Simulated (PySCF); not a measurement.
**NaBr (SMILES [Na][Br]), step by step**

Aim: a geometry optimisation (HSE12/3-21G), then a single-point energy (SCAN-D3(0)/cc-pCVDZ), then the charge distribution (PBE38-D3(0)/6-31G) of NaBr. 

The calculation is run with PySCF 2.14.0.

1 further run of the same task is left out (for a faulty analytic Hessian).

**What was measured.**

Huber and Herzberg, Constants of Diatomic Molecules quotes, for the gas: bond length 2.50204 Å.

The runs below are set against these values where they give the same quantity.

## Step 1: The system as given

The species is NaBr (2 atoms), meant as a singlet with charge 0. As SMILES, `[Na][Br]`. Geometry: a rough force-field guess. The run starts from this shape.

Bond lengths: Na1–Br2 2.630 Å.

## Step 2: A geometry optimisation at HSE12/3-21G (density fitting) (run 1)

File input.py:

```python
# [Na][Br]
from pyscf import gto, dft
from pyscf.geomopt.geometric_solver import kernel as optimise

mol = gto.M(
    atom='Na 1.133900 -0.428000 0.565600; Br -1.104500 0.367800 -0.561600',
    charge=0,
    verbose=3,
    spin=0,
    basis='3-21g',
    max_memory=1860,
)

mf = dft.RKS(mol)
mf.xc = 'hse12'
mf = mf.density_fit()
converged, mol_eq = optimise(mf, maxsteps=100)
print('converged:', converged)
print(mol_eq.tostring())

mf.reset(mol_eq)
mol = mol_eq
mf.kernel()
e_final = mf.e_tot
print('E(%s) = %.9f' % ('HSE12', e_final))
```

Command:

```console
$ OMP_NUM_THREADS=1 python input.py
```

Output:

```text
maxiter                   100
[... 19 lines left out ...]
> Will converge when all 5 criteria are reached:
[... 15 lines left out ...]
converged SCF energy = -2722.74632762912
[... 14 lines left out ...]
converged SCF energy = -2722.74679353656
[... 29 lines left out ...]
converged SCF energy = -2722.74696176226
[... 23 lines left out ...]
Converged! =D
[... 1 line left out ...]
converged: True
Na          1.09400194       -0.41384463        0.54548842
Br         -1.07499751        0.35724396       -0.54617417
converged SCF energy = -2722.74696178
E(HSE12) = -2722.746961780
```

Run time: 8.7 s. Hardware: 1 thread of Arm Neoverse V2, shared host; peak memory 0.33 GiB.

Steps, from the record of the run:

| step | energy from the first frame kept (eV) | largest force (eV/Å) |
| --- | --- | --- |
| 0 | 0.0000 | 0.3996 |
| 1 | -0.0127 | 0.2157 |
| 2 | -0.0172 | 0.0379 |
| 3 | -0.0173 | 0.0055 |
| 4 | -0.0173 | 0.0047 |

After the run. Bond lengths: Na1–Br2 2.548 Å.

## Step 3: The energy at SCAN-D3(0)/cc-pCVDZ (density fitting with def2-universal-jkfit) (run 3)

File input.py:

```python
from pyscf import gto, dft

mol = gto.M(
    atom=[
    ('Na', (1.094002, -0.413845, 0.545488)),
    ('Br', (-1.074998, 0.357244, -0.546174)),
],
    spin=0,
    max_memory=1860,
    basis='cc-pcvdz',
    charge=0,
    verbose=4,
)

ks = dft.RKS(mol, xc='scan')
ks = ks.density_fit(auxbasis='def2-universal-jkfit')
ks.disp = 'd3zero'
ks.kernel()

energy = ks.e_tot
print(f'total energy: {energy:.8f} hartree')
```

Command:

```console
$ OMP_NUM_THREADS=1 python input.py
```

Output:

```text
PySCF version 2.14.0

[... 70 lines left out ...]
converged SCF energy = -2736.69058458355
total energy: -2736.69058458 hartree
```

Run time: 4.2 s. Hardware: 1 thread of Arm Neoverse V2, shared host; peak memory 0.27 GiB.

## Step 4: The charge distribution at PBE38-D3(0)/6-31G (IEF-PCM methanol) (run 4)

File calc.py:

```python
import numpy
from pyscf import gto, scf, dft, lo, solvent

system = gto.Mole()
system.atom = 'Na 1.094002 -0.413845 0.545488; Br -1.074998 0.357244 -0.546174'
system.spin = 0
system.max_memory = 1860
system.basis = '6-31g'
system.verbose = 4
system.build()

mf = dft.RKS(system)
mf.xc = 'pbe38'
mf = mf.PCM()
mf.with_solvent.method = 'IEF-PCM'
mf.with_solvent.eps = 32.613
mf.disp = 'd3zero'
mf.kernel()

energy = mf.e_tot
print('E(%s) = %.9f' % ('PBE38', energy))
dip = mf.dip_moment()
pop, q = mf.mulliken_pop()
quad = mf.quad_moment()
occ = mf.mo_coeff[:, mf.mo_occ > 0]
iaos = lo.vec_lowdin(lo.iao.iao(system, occ), mf.get_ovlp())
c = iaos.T @ mf.get_ovlp() @ occ
pop_iao, q_iao = scf.hf.mulliken_pop(lo.iao.reference_mol(system), (c * mf.mo_occ[mf.mo_occ > 0]) @ c.T, numpy.eye(c.shape[0]), verbose=0)
print('IAO charges', numpy.round(q_iao, 4))
```

Command:

```console
$ OMP_NUM_THREADS=1 python calc.py
```

Output:

```text
PySCF version 2.14.0

[... 55 lines left out ...]
Solvent Energy = -0.000457491079445553
[... 9 lines left out ...]
Solvent Energy = -0.0334663631007115
[... 7 lines left out ...]
Solvent Energy = -0.0370319124827788
[... 7 lines left out ...]
Solvent Energy = -0.0370976185978859
[... 7 lines left out ...]
Solvent Energy = -0.0370988981943038
[... 3 lines left out ...]
Dipole moment(X, Y, Z, Debye):  9.55289, -3.39606,  4.80805
[... 46 lines left out ...]
IAO charges [ 0.8828 -0.8828]
```

Run time: 2.8 s. Hardware: 1 thread of Arm Neoverse V2, shared host; peak memory 0.25 GiB.

Atomic charges (e):

| atom | Mulliken | IAO |
| --- | --- | --- |
| Na1 | +0.841 | +0.883 |
| Br2 | -0.841 | -0.883 |

## Step 5: Outcome

| quantity | value |
| --- | --- |
| run 1, HSE12/3-21G: total energy at the end | -2722.74696 Eh |
| run 1, HSE12/3-21G: dipole moment | 8.95 D |
| run 1, HSE12/3-21G: HOMO energy | -5.63 eV |
| run 1, HSE12/3-21G: LUMO energy | -2.12 eV |
| run 1, HSE12/3-21G: HOMO–LUMO gap | 3.52 eV |
| run 1, HSE12/3-21G: bond length | 2.548 Å |
| run 3, SCAN-D3(0)/cc-pCVDZ: total energy | -2736.69058 Eh |
| run 3, SCAN-D3(0)/cc-pCVDZ: dipole moment | 8.99 D |
| run 3, SCAN-D3(0)/cc-pCVDZ: HOMO energy | -5.13 eV |
| run 3, SCAN-D3(0)/cc-pCVDZ: LUMO energy | -1.68 eV |
| run 3, SCAN-D3(0)/cc-pCVDZ: HOMO–LUMO gap | 3.45 eV |
| run 3, SCAN-D3(0)/cc-pCVDZ: dispersion energy | 0.00 kJ/mol |
| run 4, PBE38-D3(0)/6-31G: total energy | -2735.82510 Eh |
| run 4, PBE38-D3(0)/6-31G: dipole moment | 11.22 D |
| run 4, PBE38-D3(0)/6-31G: HOMO energy | -7.89 eV |
| run 4, PBE38-D3(0)/6-31G: LUMO energy | -0.61 eV |
| run 4, PBE38-D3(0)/6-31G: HOMO–LUMO gap | 7.27 eV |
| run 4, PBE38-D3(0)/6-31G: dispersion energy | -0.59 kJ/mol |
| run 4, PBE38-D3(0)/6-31G: solvent term in the energy | -97.4 kJ/mol |

What this shows: The optimisation (run 1, HSE12/3-21G) took 4 steps and changed the energy by -0.017 eV. At HSE12/3-21G: The measured bond length is 2.502 Å (Huber and Herzberg, Constants of Diatomic Molecules); the computed value is 0.046 Å (1.8 %) too high.
